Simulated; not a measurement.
# SbAs: a line through a two-coordinate scan, part 2 of 2

Aim: follow the energy of SbAs (Fm-3m, No. 225; 2 atoms in the cell) along one coordinate, equal engineering shear yz, xz and xy, with the other held at equal normal strain along x, y and z = 2 %.

DFT PBEsol, scalar-relativistic, plane waves, PAW.

### Step 7. Grid point (3.7 %, 2 %)

input.yaml

```yaml
crystal:
  lattice:
    - [2.190599839, 1.2647434067, 3.3937705696]
    - [-2.0410430488, 1.1783917489, 3.3327107266]
    - [-4.3342e-06, -2.356791005, 3.3327107266]
  atoms:
    - { symbol: Sb, position: [0.5, 0.5, 0.5] }
    - { symbol: As, position: [0.0, 0.0, 0.0] }
basis:
  ecutwfc: 420
kpoints:
  mp_grid: { grid: [14, 14, 14] }
hamiltonian:
  xc: pbesol
scf:
  occupations: { method: gaussian, width: 0.15 }
output:
  forces: true
  stress: true
  eigenvalues: true
```

Run with:

```bash
$ dft run input.yaml --threads 1 --pin off --max-ram 2048MiB --backend cpu --events-out ev --progress --plain --runs-dir out
```

Log:

```text
[... 32 lines left out ...]
SCF 1 converged in 7 iterations: F = -11221.002545 eV  dr2 = 1.56e-8
SCF converged after 7 iterations
Free energy (F): -11221.002545 eV
Harris-Foulkes:  -11221.002545 eV  (|F-HF|=2.85e-9)
Internal energy: -11220.991973 eV  (E = F + TS)
E sigma→0 (E₀):  -11220.997259 eV
Entropy (-TS):   -0.010572 eV (-5.286 meV/atom)
Fermi energy:    10.149739 eV
--- Per-component energies (eV) ---
  E_band       = -399.183129
  E_kinetic    = 308.549056
  E_local      = -3212.421749  (includes V_loc(G=0)·N_el)
  E_nonlocal   = -304.873773
  E_hartree    = 1622.938999
  E_xc         = -215.729352
  E_vxc        = -175.220317  (∫ρ·V_xc dr)
  E_paw        = -6291.531845  (= ΣΔE_a)
  E_vpaw       = -261.099189  (= ΣTr[D̂ρ^β])
  E_aug_tail   = 0.000006  (compensation charges beyond the density's cutoff)
  E_ewald      = -3129.221602
  E_core_change = 1.298286  (= ΣΔE_core)
  E_smearing   = -0.010572  (= −TS)
  E_closure    = 0.000000  (closes the sum)
  Σ components = -11221.002545   (vs F -11221.002545, Δ=0.00e0)
--- Forces (eV/Å), atoms counted from 1 ---
  atom   1  Sb     0.00000000     0.00000000     0.00000000
  atom   2  As     0.00000000     0.00000000     0.00000000
  max |Σ_I F_I| component: 0.00e0 eV/Å
--- Stress (GPa, compression-positive) ---
       -4.624075      -0.771815      -0.545608
       -0.771815      -3.732861      -0.315007
       -0.545608      -0.315007      -3.507211
  P = ⅓ Tr σ = -3.9547 GPa (-39.547 kbar)
--- Band table (eV; the first three rows and the last of 744) ---
  k-point 0: bands = ["-25.5208", "-25.5205", "-25.5205", "-25.5088", "-25.5088", "-18.9994", "-18.9977", "-18.9977", "-18.9967", "-18.9967", "-3.2209", "5.0351", "8.0387", "8.6954", "8.6963", "13.7215", "13.7218", "13.9687", "15.1291"]
  k-point 1: bands = ["-25.5208", "-25.5205", "-25.5204", "-25.5088", "-25.5088", "-18.9992", "-18.9978", "-18.9976", "-18.9967", "-18.9966", "-3.1607", "4.7882", "8.0824", "8.6986", "8.7855", "13.4367", "13.4512", "13.6681", "15.2715"]
  k-point 2: bands = ["-25.5207", "-25.5204", "-25.5204", "-25.5088", "-25.5086", "-18.9991", "-18.9978", "-18.9977", "-18.9966", "-18.9959", "-2.9808", "4.1616", "8.1640", "8.7127", "9.0067", "12.7928", "12.7932", "13.0441", "15.5695"]
  k-point 743: bands = ["-25.5204", "-25.5202", "-25.5197", "-25.5086", "-25.5077", "-19.0027", "-19.0009", "-18.9960", "-18.9927", "-18.9897", "-0.8498", "0.2940", "9.0562", "9.3167", "9.5619", "10.0084", "10.0306", "10.6489", "18.9291"]
```

Wall time 18 s (1 thread of Intel Xeon 6975P-C (Granite Rapids), shared host); peak memory 0.84 GiB.

Energy on the map's scale: 24 meV/atom.

### Step 8. Point (11.0 %, 2 %)

Edit input.yaml of step 7 so:

```diff
@@ -2,5 +2,5 @@
   lattice:
-    - [2.190599839, 1.2647434067, 3.3937705696]
-    - [-2.0410430488, 1.1783917489, 3.3327107266]
-    - [-4.3342e-06, -2.356791005, 3.3327107266]
+    - [2.4146337187, 1.3940894274, 3.3937776385]
+    - [-1.9663708598, 1.1352697448, 3.2107644851]
+    - [-1.29907e-05, -2.2705619904, 3.210764485]
   atoms:
```

Run with:

```bash
$ dft run input.yaml --threads 1 --pin off --max-ram 2048MiB --backend cpu --events-out ev --progress --plain --runs-dir out
```

Log:

```text
Warning: RAYON_NUM_THREADS=1 ignored (pool sized by the plan → 1); use --threads N
[... 7 set-up lines as earlier in the session ...]
Crystal: 2 atoms, lattice volume = 50.359 Å³
Basis set: ecut = 420 eV, 967 PW (Γ), exchange–correlation on 60×54×54 points (8 copies of the dense FFT grid, shifted against one another)
Bands: 19, of which v1, the nominal top of the filled ones, is band 15 counted from 1 (14 counted from 0)
[... 2 set-up lines as earlier in the session ...]
k-points: 744 of 2744
[... 10 set-up lines as earlier in the session ...]
SCF iter   1: F=—  HF=-11220.922103 eV  |F-HF|=—  |Δ(HF+E_count)|=         —  Δρ=2.63e-3  dr2=6.10e-3  ethr=1.77e-3  ⟨swp⟩=5.2  Hψ=66428  notcnv=0
preconditioner: auto → Kerker (q_TF=auto, 2.503 Å⁻¹)  [metal: Δε(μ)=0.009 eV  Ē_g=9.143 eV  σ=0.150 eV  W_gap=0.03  n_scr=14 (ndim 8)  ℏωp=16.5 eV  f_vac=0.000  D(μ)=1.15/eV (n_scr^D=8)]
SCF iter   2: F=—  HF=-11220.919410 eV  |F-HF|=—  |Δ(HF+E_count)|=   2.69e-3  Δρ=1.45e-3  dr2=1.24e-3  ethr=2.03e-5  ⟨swp⟩=2.7  Hψ=31535  notcnv=0
SCF iter   3: F=—  HF=-11220.919104 eV  |F-HF|=—  |Δ(HF+E_count)|=   3.07e-4  Δρ=4.25e-4  dr2=1.49e-4  ethr=4.14e-6  ⟨swp⟩=2.0  Hψ=18004  notcnv=0
SCF iter   4: F=—  HF=-11220.919091 eV  |F-HF|=—  |Δ(HF+E_count)|=   1.31e-5  Δρ=2.08e-4  dr2=2.59e-5  ethr=4.97e-7  ⟨swp⟩=2.0  Hψ=16798  notcnv=0
SCF iter   5: F=—  HF=-11220.919093 eV  |F-HF|=—  |Δ(HF+E_count)|=   2.10e-6  Δρ=6.42e-5  dr2=2.71e-6  ethr=8.64e-8  ⟨swp⟩=2.6  Hψ=21653  notcnv=0
SCF iter   6: F=—  HF=-11220.919093 eV  |F-HF|=—  |Δ(HF+E_count)|=   6.89e-8  Δρ=3.25e-5  dr2=2.92e-7  ethr=9.05e-9  ⟨swp⟩=2.1  Hψ=23854  notcnv=0
SCF iter   7: F=-11220.919092 eV  HF=-11220.919092 eV  |F-HF|=5.39e-9  |Δ(HF+E_count)|=   3.76e-7  Δρ=6.32e-6  dr2=1.56e-8  ethr=3.33e-10  ⟨swp⟩=5.9  Hψ=68085  notcnv=0
SCF 1 converged in 7 iterations: F = -11220.919092 eV  dr2 = 1.56e-8
SCF converged after 7 iterations
Free energy (F): -11220.919092 eV
Harris-Foulkes:  -11220.919092 eV  (|F-HF|=5.39e-9)
Internal energy: -11220.906328 eV  (E = F + TS)
E sigma→0 (E₀):  -11220.912710 eV
Entropy (-TS):   -0.012765 eV (-6.382 meV/atom)
Fermi energy:    10.194775 eV
--- Per-component energies (eV) ---
  E_band       = -396.200916
  E_kinetic    = 308.502795
  E_local      = -3189.193758  (includes V_loc(G=0)·N_el)
  E_nonlocal   = -304.903196
  E_hartree    = 1612.811304
  E_xc         = -215.717162
  E_vxc        = -175.200233  (∫ρ·V_xc dr)
  E_paw        = -6291.485524  (= ΣΔE_a)
  E_vpaw       = -261.031737  (= ΣTr[D̂ρ^β])
  E_aug_tail   = 0.000006  (compensation charges beyond the density's cutoff)
  E_ewald      = -3142.219079
  E_core_change = 1.298286  (= ΣΔE_core)
  E_smearing   = -0.012765  (= −TS)
  E_closure    = 0.000000  (closes the sum)
  Σ components = -11220.919092   (vs F -11220.919092, Δ=0.00e0)
--- Forces (eV/Å), atoms counted from 1 ---
  atom   1  Sb     0.00000000     0.00000000     0.00000000
  atom   2  As     0.00000000     0.00000000     0.00000000
  max |Σ_I F_I| component: 6.31e-30 eV/Å
--- Stress (GPa, compression-positive) ---
       -6.138006      -2.434956      -1.722331
       -2.434956      -3.326360      -0.994388
       -1.722331      -0.994388      -2.620939
  P = ⅓ Tr σ = -4.0284 GPa (-40.284 kbar)
--- Band table (eV; the first three rows and the last of 744) ---
  k-point 0: bands = ["-25.4497", "-25.4426", "-25.4425", "-25.4135", "-25.4135", "-18.9020", "-18.8952", "-18.8952", "-18.8927", "-18.8927", "-3.1381", "4.8899", "7.2904", "9.3264", "9.3274", "13.8223", "13.8226", "14.5272", "14.7980"]
  k-point 1: bands = ["-25.4497", "-25.4426", "-25.4425", "-25.4135", "-25.4134", "-18.9016", "-18.8955", "-18.8951", "-18.8928", "-18.8924", "-3.0745", "4.7023", "7.3777", "9.2656", "9.3141", "13.4996", "13.5456", "14.1757", "15.0231"]
  k-point 2: bands = ["-25.4495", "-25.4425", "-25.4425", "-25.4135", "-25.4132", "-18.9008", "-18.8961", "-18.8953", "-18.8929", "-18.8911", "-2.8848", "4.2002", "7.5680", "9.1626", "9.2854", "12.7420", "12.9167", "13.4728", "15.4724"]
  k-point 743: bands = ["-25.4488", "-25.4425", "-25.4423", "-25.4133", "-25.4118", "-18.9031", "-18.8980", "-18.8956", "-18.8900", "-18.8812", "-0.6549", "0.5337", "8.7169", "8.9417", "9.5959", "10.2555", "10.2651", "10.6078", "18.0395"]
```

Wall time 16 s (1 thread of Intel Xeon 6975P-C (Granite Rapids), shared host); peak memory 0.84 GiB.

Energy on the map's scale: 66 meV/atom.

### Step 9. What came out

This closing draws on all 2 parts.

| equal engineering shear yz, xz and xy (%) | step | energy (meV/atom) | slope (meV/atom per %) | pressure (GPa) |
| --- | --- | --- | --- | --- |
| −11.0 | 3 | 60 | −7.2 | −4.14 |
| −7.3 | 4 | 38 | −4.9 | −4.03 |
| −3.7 | 5 | 24 | −2.7 | −3.95 |
| 0.0 | 6 | 19 | 0.0 | −3.92 |
| 3.7 | 7 | 24 | 2.7 | −3.96 |
| 7.3 | – | 40 | 5.8 | −4.00 |
| 11.0 | 8 | 66 | 8.3 | −4.03 |

Energies count from the relaxed crystal. Rows without a step come from runs not printed here or follow by symmetry. Slopes come from the forces (and the stress, where the cell changes), not from differences of energies.

What this shows: Along the line the energy is lowest at 0.0 %, 19 meV/atom from the zero. Energies and slopes round the minimum, fitted together, put the minimum at 0.00 %, with a curvature of about 0.76 meV/atom per %². Divided by the reference volume, that is a stiffness of about 51 GPa for this pattern of strain. The highest point computed, at 11.0 %, lies 47 meV/atom above the lowest. This is one cut through a surface in two coordinates; the map's lowest point lies off it. Spin-orbit coupling is left out for Sb.
